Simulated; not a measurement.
**SiGeO+ (doublet): one geometry, many settings**

What do other methods and options give for SiGeO+ (doublet) at this geometry, and how long do they take?

Computed with an electronic-structure code, Gaussian basis. Level: the settings change from run to run.

31 further runs of the same task are left out: 11 that didn't finish, 20 set aside as unsound or not needed. Runs told in other sessions of the task aren't counted.

## (1) The geometry

The geometry is a PBE0/def2-TZVP stationary point (not a proven minimum) of the parent state, kept for this charge and spin. No spin-orbit coupling is included. The filled d shell of Ge may be among the frozen orbitals whatever the setting's name suggests.

3 atoms, charge 1, spin multiplicity 2.

Atoms are counted from 1 here; the program's logs count them from 0.

Bond lengths: O1–Ge2 1.995 Å, O1–Si3 1.603 Å, Ge2–Si3 2.444 Å. Angles: Ge2–O1–Si3 84.8°, O1–Ge2–Si3 40.8°, O1–Si3–Ge2 54.4°.

## (2) BCCD on ROHF/STO-3G

in.yaml reads:

```yaml
crystal:
  periodic: [false, false, false]
  atoms:
    - {symbol: O, position_ang: [0.000000, -1.021029, -0.856742]}
    - {symbol: Ge, position_ang: [0.000000, 0.072866, 0.811694]}
    - {symbol: Si, position_ang: [0.000000, 0.393187, -1.611297]}
basis:
  gaussian: {orbitals: STO-3G}
total_charge: 1
magnetization: {spin_polarized: false, initial_magnetization: 1}
correlation: {method: bccd, electrons: outside_noble_gas, diis_vectors: 2}
```

Run with:

```bash
$ dft run in.yaml --threads 1 --pin off --events-out ev --progress --plain --max-ram 2393MiB
```

Log:

```text
Functional definition: HF
  name "HF"
  cite "Fock, Z. Phys. 61, 126 (1930) doi:10.1007/BF01340294"
  parent pbe
  exchange = exact_x
  correlation = 0
342 factors; integrals over basis functions are off by at most 2.8e-5 eV
mean field evaluation 1: about -65597.3457 eV, gradient 4.2e1 eV
mean field evaluation 2: about -65597.3920 eV, gradient 4.2e1 eV
mean field evaluation 4: about -65606.0281 eV, gradient 2.5e0 eV
mean field evaluation 8: about -65606.1806 eV, gradient 6.2e-2 eV
mean field evaluation 16: about -65580.3652 eV, gradient 9.1e1 eV
mean field evaluation 32: about -65603.5280 eV, gradient 1.2e0 eV
mean field evaluation 64: about -65603.3602 eV, gradient 7.1e-2 eV
mean field evaluation 96: about -65602.7784 eV, gradient 4.2e-1 eV
mean field evaluation 128: about -65597.7829 eV, gradient 4.5e-4 eV
mean field evaluation 160: about -65602.7418 eV, gradient 6.4e-3 eV
mean field evaluation 192: about -65600.8109 eV, gradient 4.8e-2 eV
mean field evaluation 224: about -65597.7938 eV, gradient 6.0e-1 eV
mean field evaluation 256: about -65605.0032 eV, gradient 6.6e-3 eV
mean field evaluation 288: about -65606.1799 eV, gradient 1.6e-1 eV
mean field evaluation 320: about -65605.0077 eV, gradient 2.4e-1 eV
mean field -65606.17689751 eV, -2410.9825315196 hartree, gradient 2.8e-6 eV, S^2 0.750000; 9 other end points of the search recorded, 0 dependent functions left out
mean field evaluation 352: about -65604.9148 eV, gradient 6.9e0 eV
mean field evaluation 384: about -65602.7969 eV, gradient 7.4e-1 eV
mean field evaluation 416: about -65606.0113 eV, gradient 1.2e0 eV
determinant -65606.17689751 eV, -2410.9825315196 hartree, with singles and doubles -65610.46236927 eV, -2411.1400197019 hartree
determinant -65605.00323021 eV, -2410.9394000418 hartree, with singles and doubles -65609.19755682 eV, -2411.0935387020 hartree
determinant -65603.35639409 eV, -2410.8788799308 hartree, with singles and doubles -65606.39298754 eV, -2410.9904726819 hartree
determinant -65602.79260529 eV, -2410.8581610745 hartree, with singles and doubles -65607.22846021 eV, -2411.0211757362 hartree
determinant -65602.74177136 eV, -2410.8562929619 hartree, with singles and doubles -65607.08740451 eV, -2411.0159920347 hartree
determinant -65602.69438556 eV, -2410.8545515660 hartree, with singles and doubles -65607.17345117 eV, -2411.0191541911 hartree
20 core orbitals not correlated, not the lowest: weight in the atoms' cores, before any rotation towards them, 0.947 or more for the frozen orbitals, at most 0.068 for the correlated occupied ones
reference -65606.17689751 eV, -2410.9825315196 hartree; 7, 6 occupied and 5, 6 virtual orbitals, 342 factors
second order -3.98340611 eV of doubles, -0.03062944 eV of singles
cycle   1  -4.19851312 eV  change    8.7e-2 eV  update   4.9e-2
cycle   2  -4.18166615 eV  change    1.7e-2 eV  update   1.9e-2
cycle   3  -4.19790987 eV  change   -1.6e-2 eV  update   4.7e-3
cycle   4  -4.18814342 eV  change    9.8e-3 eV  update   2.6e-3
cycle   5  -4.19199722 eV  change   -3.9e-3 eV  update   2.0e-3
cycle   6  -4.19148324 eV  change    5.1e-4 eV  update   7.6e-4
cycle   7  -4.19177440 eV  change   -2.9e-4 eV  update   4.5e-4
cycle   8  -4.19214210 eV  change   -3.7e-4 eV  update   2.3e-4
cycle   9  -4.19207710 eV  change    6.5e-5 eV  update   1.5e-4
cycle  10  -4.19226683 eV  change   -1.9e-4 eV  update   9.3e-5
cycle  11  -4.19219436 eV  change    7.2e-5 eV  update   6.6e-5
cycle  12  -4.19226164 eV  change   -6.7e-5 eV  update   4.5e-5
cycle  13  -4.19224801 eV  change    1.4e-5 eV  update   3.2e-5
cycle  14  -4.19224272 eV  change    5.3e-6 eV  update   2.4e-5
cycle  15  -4.19222628 eV  change    1.6e-5 eV  update   1.6e-5
cycle  16  -4.19222961 eV  change   -3.3e-6 eV  update   1.0e-5
WARN: the results are in doubt because among natural orbitals full CI differs from the method by -0.260 eV
Total energy: -65610.36912712 eV, -2411.1365931161 hartree
In doubt: among natural orbitals full CI differs from the method by -0.260 eV
```

It took 3.2 s on 1 thread of Arm Neoverse V1, shared host.

From the report: correlation -4.1922 eV; largest double amplitude 0.07. The program marks this result as in doubt; its last lines say why.

## (3) CCSD(T) on ROHF/cc-pVDZ

in.yaml: that of step 2 with these lines changed.

```diff
@@ -7,5 +7,6 @@
 basis:
-  gaussian: {orbitals: STO-3G}
+  gaussian: {orbitals: cc-pVDZ}
 total_charge: 1
 magnetization: {spin_polarized: false, initial_magnetization: 1}
-correlation: {method: bccd, electrons: outside_noble_gas, diis_vectors: 2}
+correlation: {method: ccsd_t, electrons: outside_noble_gas}
+scf: {lower_state_search: off}
```

Launched as before.

Log:

```text
Functional definition: HF
  name "HF"
  cite "Fock, Z. Phys. 61, 126 (1930) doi:10.1007/BF01340294"
  parent pbe
  exchange = exact_x
  correlation = 0
these checks for a lower state are left out or cut short: stability, starts, cluster_reference, orbital_swaps, neighbouring_geometries, increment
641 factors; integrals over basis functions are off by at most 7.1e-4 eV
mean field evaluation 1: about -66352.8436 eV, gradient 7.3e1 eV
mean field evaluation 2: about -66352.9716 eV, gradient 7.3e1 eV
mean field evaluation 4: about -66364.1286 eV, gradient 1.2e1 eV
mean field evaluation 8: about -66364.6233 eV, gradient 7.1e-1 eV
mean field evaluation 16: about -66364.6297 eV, gradient 3.6e-6 eV
mean field -66364.62970551 eV, -2438.8551581158 hartree, gradient 3.6e-6 eV, S^2 0.750000; 0 other end points of the search recorded, 0 dependent functions left out
20 core orbitals not correlated: weight in the atoms' cores, before any rotation towards them, 0.998 or more for the frozen orbitals, at most 0.003 for the correlated occupied ones
reference -66364.62970551 eV, -2438.8551581158 hartree; 7, 6 occupied and 32, 33 virtual orbitals, 641 factors
second order -8.70926396 eV of doubles, -0.06606380 eV of singles
cycle   1  -8.68697388 eV  change    9.1e-2 eV  update   1.4e-1
cycle   2  -9.11128606 eV  change   -4.2e-1 eV  update   5.4e-2
cycle   3  -9.26605134 eV  change   -1.5e-1 eV  update   2.9e-2
cycle   4  -9.25999963 eV  change    6.1e-3 eV  update   7.7e-3
cycle   5  -9.26098889 eV  change   -9.9e-4 eV  update   3.9e-3
cycle   6  -9.26163061 eV  change   -6.4e-4 eV  update   1.6e-3
cycle   7  -9.26082634 eV  change    8.0e-4 eV  update   7.9e-4
cycle   8  -9.26086494 eV  change   -3.9e-5 eV  update   3.6e-4
cycle   9  -9.26099590 eV  change   -1.3e-4 eV  update   1.7e-4
cycle  10  -9.26092994 eV  change    6.6e-5 eV  update   9.0e-5
cycle  11  -9.26096766 eV  change   -3.8e-5 eV  update   4.3e-5
cycle  12  -9.26097376 eV  change   -6.1e-6 eV  update   1.8e-5
cycle  13  -9.26098104 eV  change   -7.3e-6 eV  update   9.6e-6
perturbative correction -0.39484691 eV, -0.0145103565 hartree
Total energy: -66374.28553347 eV, -2439.2100032483 hartree
Checks for a lower state left out: stability, starts, cluster_reference, orbital_swaps, neighbouring_geometries, increment
```

It took 1.9 s on 1 thread of Arm Neoverse V1, shared host.

From the report: correlation -9.6558 eV; T1 0.030; largest double amplitude 0.06.

## (4) NEVPT2(3,3)/cc-pVDZ

in.yaml: that of step 3 with these lines changed.

```diff
@@ -10,3 +10,3 @@
 magnetization: {spin_polarized: false, initial_magnetization: 1}
-correlation: {method: ccsd_t, electrons: outside_noble_gas}
-scf: {lower_state_search: off}
+correlation: {method: sc_nevpt2, electrons: outside_noble_gas, active_space: {window: {electrons: 3, orbitals: 3}}}
+scf: {lower_state_search: light}
```

The command is unchanged.

Log:

```text
Functional definition: HF
  name "HF"
  cite "Fock, Z. Phys. 61, 126 (1930) doi:10.1007/BF01340294"
  parent pbe
  exchange = exact_x
  correlation = 0
641 factors; integrals over basis functions are off by at most 7.1e-4 eV
mean field evaluation 1: about -66352.8436 eV, gradient 7.3e1 eV
mean field evaluation 2: about -66352.9716 eV, gradient 7.3e1 eV
mean field evaluation 4: about -66364.1286 eV, gradient 1.2e1 eV
mean field evaluation 8: about -66364.6233 eV, gradient 7.1e-1 eV
mean field evaluation 16: about -66364.6297 eV, gradient 3.6e-6 eV
mean field evaluation 32: about -66359.7960 eV, gradient 1.2e1 eV
mean field -66364.62970551 eV, -2438.8551581158 hartree, gradient 3.6e-6 eV, S^2 0.750000; 2 other end points of the search recorded, 0 dependent functions left out
reference -66364.62970551 eV, -2438.8551581158 hartree; 27, 26 occupied and 32, 33 virtual orbitals, 641 factors
state -66365.20237397 eV, -2438.8762032936 hartree
state -66365.20237397 eV, -2438.8762032936 hartree; corrected -66373.36660522 eV, -2439.1762332582 hartree
state -66365.03582380 eV, -2438.8700826876 hartree
state -66365.03582380 eV, -2438.8700826876 hartree; corrected -66373.34852957 eV, -2439.1755689902 hartree
state -66365.20237397 eV, -2438.8762032936 hartree; corrected -66373.36660522 eV, -2439.1762332582 hartree
Total energy: -66373.36660522 eV, -2439.1762332582 hartree
```

Wall time 5.5 s (1 thread of Arm Neoverse V1, shared host).

From the report: 5 determinants; active occupations 1.96, 1.00, 0.04.

## (5) HF (UHF)/cc-pVDZ

in.yaml reads:

```yaml
crystal:
  periodic: [false, false, false]
  atoms:
    - {symbol: O, position_ang: [0.000000, -1.021029, -0.856742]}
    - {symbol: Ge, position_ang: [0.000000, 0.072866, 0.811694]}
    - {symbol: Si, position_ang: [0.000000, 0.393187, -1.611297]}
basis:
  gaussian: {orbitals: cc-pVDZ}
total_charge: 1
magnetization: {spin_polarized: true, initial_magnetization: 1}
hamiltonian: {xc: hf}
output: {forces: true, orbitals: {seedname: orbitals}}
```

The command is unchanged.

Log:

```text
Functional definition: HF
  name "HF"
  cite "Fock, Z. Phys. 61, 126 (1930) doi:10.1007/BF01340294"
  parent pbe
  exchange = exact_x
  correlation = 0
641 factors; integrals over basis functions are off by at most 7.1e-4 eV
mean field evaluation 1: about -66352.9007 eV, gradient 5.2e1 eV
mean field evaluation 2: about -66353.0296 eV, gradient 5.2e1 eV
mean field evaluation 4: about -66364.5282 eV, gradient 4.4e0 eV
mean field evaluation 8: about -66364.8030 eV, gradient 3.1e-1 eV
mean field evaluation 16: about -66364.8076 eV, gradient 2.5e-5 eV
mean field evaluation 32: about -66362.8891 eV, gradient 6.0e0 eV
mean field evaluation 64: about -66356.2757 eV, gradient 2.3e1 eV
mean field evaluation 96: about -66360.4180 eV, gradient 1.9e1 eV
mean field evaluation 128: about -66356.4081 eV, gradient 6.4e0 eV
mean field evaluation 160: about -66361.5076 eV, gradient 6.0e0 eV
mean field evaluation 192: about -66361.5344 eV, gradient 6.5e0 eV
mean field evaluation 224: about -66357.0082 eV, gradient 7.8e0 eV
mean field -66364.80757203 eV, -2438.8616945899 hartree, gradient 2.5e-5 eV, S^2 0.809652; 2 other end points of the search recorded, 0 dependent functions left out
the calculation of the forces begins
reference -66364.80757203 eV, -2438.8616945899 hartree; 27, 26 occupied and 32, 33 virtual orbitals, 641 factors
Total energy: -66364.80757203 eV, -2438.8616945899 hartree
Atom 0 at     0.000000    -1.021029    -0.856742 Å, force    -0.000000     1.309843     1.623825 eV/Å
Atom 1 at     0.000000     0.072866     0.811694 Å, force    -0.000000    -1.424743     0.522436 eV/Å
Atom 2 at     0.000000     0.393187    -1.611297 Å, force     0.000000     0.114900    -2.146262 eV/Å
Dipole moment:     0.000000     0.522244    -0.127716 e Å
```

It took 4.4 s on 1 thread of Arm Neoverse V1, shared host.

From the report: ⟨S²⟩ of the determinant 0.810 (pure doublet: 0.75).

## (6) BCCD(T)/6-31G

in.yaml: that of step 5 with these lines changed.

```diff
@@ -7,6 +7,7 @@
 basis:
-  gaussian: {orbitals: cc-pVDZ}
+  gaussian: {orbitals: 6-31G}
 total_charge: 1
 magnetization: {spin_polarized: true, initial_magnetization: 1}
-hamiltonian: {xc: hf}
-output: {forces: true, orbitals: {seedname: orbitals}}
+hamiltonian: {xc: {name: B3LYP}, pseudopotentials: {relativity: none}}
+correlation: {method: bccd_t, electrons: valence}
+scf: {omitted_lower_state_checks: [cluster_reference]}
```

Same command.

Log:

```text
Functional definition: B3LYP
  name "B3LYP"
  cite "Stephens, Devlin, Chabalowski & Frisch, J. Phys. Chem. 98, 11623 (1994) doi:10.1021/j100096a001"
  cite "Becke, Phys. Rev. A 38, 3098 (1988) doi:10.1103/PhysRevA.38.3098"
  cite "Lee, Yang & Parr, Phys. Rev. B 37, 785 (1988) doi:10.1103/PhysRevB.37.785"
  cite "Vosko, Wilk & Nusair, Can. J. Phys. 58, 1200 (1980) doi:10.1139/p80-159"
  parameter a0 = 0.2
  parameter ax = 0.72
  parameter ac = 0.81
  exchange = (1 - a0 - ax)*slater_x + ax*b88_x + a0*exact_x
  correlation = (1 - ac)*vwn_rpa_c + ac*lyp_c
these checks for a lower state are left out or cut short: cluster_reference
465 factors; integrals over basis functions are off by at most 3.4e-4 eV
mean field evaluation 1: about -66400.9446 eV, gradient 7.4e1 eV
mean field evaluation 2: about -66400.9589 eV, gradient 7.4e1 eV
mean field evaluation 4: about -66416.8007 eV, gradient 3.7e1 eV
mean field evaluation 8: about -66424.5755 eV, gradient 1.3e0 eV
mean field evaluation 16: about -66424.5905 eV, gradient 3.6e-4 eV
mean field evaluation 32: about -66365.3106 eV, gradient 3.7e1 eV
mean field -66424.59052031 eV, -2441.0586774169 hartree, gradient 4.9e-6 eV, S^2 0.754865; 2 other end points of the search recorded, 0 dependent functions left out
15 core orbitals not correlated: weight in the atoms' cores, before any rotation towards them, 1.000 or more for the frozen orbitals, at most 0.000 for the correlated occupied ones
reference -66353.21295139 eV, -2438.4356001405 hartree; 12, 11 occupied and 24, 25 virtual orbitals, 465 factors
second order -11.08739419 eV of doubles, -0.48434716 eV of singles
cycle   1  -9.73433612 eV  change     1.8e0 eV  update   1.9e-1
cycle   2  -10.42269675 eV  change   -6.9e-1 eV  update   1.3e-1
cycle   3  -10.58527831 eV  change   -1.6e-1 eV  update   2.6e-2
cycle   4  -10.60610283 eV  change   -2.1e-2 eV  update   9.3e-3
cycle   5  -10.60771880 eV  change   -1.6e-3 eV  update   3.4e-3
cycle   6  -10.60946710 eV  change   -1.7e-3 eV  update   1.6e-3
cycle   7  -10.60847159 eV  change    1.0e-3 eV  update   8.0e-4
cycle   8  -10.60825989 eV  change    2.1e-4 eV  update   3.4e-4
cycle   9  -10.60849363 eV  change   -2.3e-4 eV  update   1.7e-4
cycle  10  -10.60845553 eV  change    3.8e-5 eV  update   8.5e-5
cycle  11  -10.60841127 eV  change    4.4e-5 eV  update   4.0e-5
cycle  12  -10.60844487 eV  change   -3.4e-5 eV  update   1.9e-5
cycle  13  -10.60842844 eV  change    1.6e-5 eV  update   9.0e-6
perturbative correction -0.38656899 eV, -0.0142061482 hartree
Total energy: -66364.20794882 eV, -2438.8396588433 hartree
Checks for a lower state left out: cluster_reference
```

Wall time 5.5 s (1 thread of Arm Neoverse V1, shared host).

From the report: ⟨S²⟩ of the determinant 0.755 (pure doublet: 0.75); correlation -10.9950 eV; largest double amplitude 0.06.

## (7) BCCD/6-31G*

in.yaml reads:

```yaml
crystal:
  periodic: [false, false, false]
  atoms:
    - {symbol: O, position_ang: [0.000000, -1.021029, -0.856742]}
    - {symbol: Ge, position_ang: [0.000000, 0.072866, 0.811694]}
    - {symbol: Si, position_ang: [0.000000, 0.393187, -1.611297]}
basis:
  gaussian: {orbitals: "6-31G*"}
total_charge: 1
magnetization: {spin_polarized: true, initial_magnetization: 1}
hamiltonian: {xc: {name: B3LYP}}
correlation: {method: bccd, electrons: outside_noble_gas}
accuracy: high
```

Same command.

Log:

```text
Functional definition: B3LYP
  name "B3LYP"
  cite "Stephens, Devlin, Chabalowski & Frisch, J. Phys. Chem. 98, 11623 (1994) doi:10.1021/j100096a001"
  cite "Becke, Phys. Rev. A 38, 3098 (1988) doi:10.1103/PhysRevA.38.3098"
  cite "Lee, Yang & Parr, Phys. Rev. B 37, 785 (1988) doi:10.1103/PhysRevB.37.785"
  cite "Vosko, Wilk & Nusair, Can. J. Phys. 58, 1200 (1980) doi:10.1139/p80-159"
  parameter a0 = 0.2
  parameter ax = 0.72
  parameter ac = 0.81
  exchange = (1 - a0 - ax)*slater_x + ax*b88_x + a0*exact_x
  correlation = (1 - ac)*vwn_rpa_c + ac*lyp_c
1255 factors; integrals over basis functions are off by at most 4.2e-9 eV
mean field evaluation 1: about -66405.0386 eV, gradient 7.5e1 eV
mean field evaluation 2: about -66405.1087 eV, gradient 7.5e1 eV
mean field evaluation 4: about -66421.6462 eV, gradient 3.3e1 eV
mean field evaluation 8: about -66428.3253 eV, gradient 2.6e-1 eV
mean field evaluation 16: about -66428.3534 eV, gradient 2.8e-4 eV
mean field evaluation 32: about -66427.5681 eV, gradient 3.9e0 eV
mean field -66428.35339845 eV, -2441.1969606379 hartree, gradient 9.3e-8 eV, S^2 0.756116; 2 other end points of the search recorded, 0 dependent functions left out
20 core orbitals not correlated: weight in the atoms' cores, before any rotation towards them, 0.998 or more for the frozen orbitals, at most 0.002 for the correlated occupied ones
reference -66356.63697866 eV, -2438.5614308219 hartree; 7, 6 occupied and 42, 43 virtual orbitals, 1255 factors
second order -9.24346753 eV of doubles, -0.40835542 eV of singles
cycle   1  -8.75587317 eV  change    8.8e-1 eV  update   1.6e-1
cycle   2  -9.29722672 eV  change   -5.4e-1 eV  update   1.1e-1
cycle   3  -9.45415663 eV  change   -1.6e-1 eV  update   2.5e-2
cycle   4  -9.48024735 eV  change   -2.6e-2 eV  update   9.4e-3
cycle   5  -9.48271958 eV  change   -2.5e-3 eV  update   3.8e-3
cycle   6  -9.48349453 eV  change   -7.7e-4 eV  update   2.1e-3
cycle   7  -9.48263633 eV  change    8.6e-4 eV  update   1.1e-3
cycle   8  -9.48266226 eV  change   -2.6e-5 eV  update   4.9e-4
cycle   9  -9.48284432 eV  change   -1.8e-4 eV  update   2.3e-4
cycle  10  -9.48278475 eV  change    6.0e-5 eV  update   1.3e-4
cycle  11  -9.48274750 eV  change    3.7e-5 eV  update   5.3e-5
cycle  12  -9.48277741 eV  change   -3.0e-5 eV  update   2.3e-5
cycle  13  -9.48276254 eV  change    1.5e-5 eV  update   9.8e-6
cycle  14  -9.48276815 eV  change   -5.6e-6 eV  update   4.7e-6
cycle  15  -9.48277195 eV  change   -3.8e-6 eV  update   2.3e-6
cycle  16  -9.48277075 eV  change    1.2e-6 eV  update   1.1e-6
cycle  17  -9.48277124 eV  change   -4.9e-7 eV  update   5.4e-7
cycle  18  -9.48277099 eV  change    2.5e-7 eV  update   2.3e-7
cycle  19  -9.48277094 eV  change    5.1e-8 eV  update   1.3e-7
cycle  20  -9.48277088 eV  change    6.1e-8 eV  update   6.4e-8
cycle  21  -9.48277082 eV  change    6.6e-8 eV  update   1.0e-7
cycle  22  -9.48277087 eV  change   -5.2e-8 eV  update   3.9e-8
cycle  23  -9.48277084 eV  change    2.6e-8 eV  update   1.8e-8
cycle  24  -9.48277086 eV  change   -1.4e-8 eV  update   1.0e-8
cycle  25  -9.48277086 eV  change   -2.4e-9 eV  update   4.5e-9
cycle  26  -9.48277086 eV  change   1.9e-10 eV  update   2.3e-9
cycle  27  -9.48277086 eV  change  -9.8e-10 eV  update   1.1e-9
Total energy: -66366.11974952 eV, -2438.9099162233 hartree
```

It took 15 s on 1 thread of Arm Neoverse V1, shared host; peak memory 0.34 GiB.

From the report: ⟨S²⟩ of the determinant 0.756 (pure doublet: 0.75); correlation -9.4828 eV; largest double amplitude 0.06.

[end of part 1 of 2]
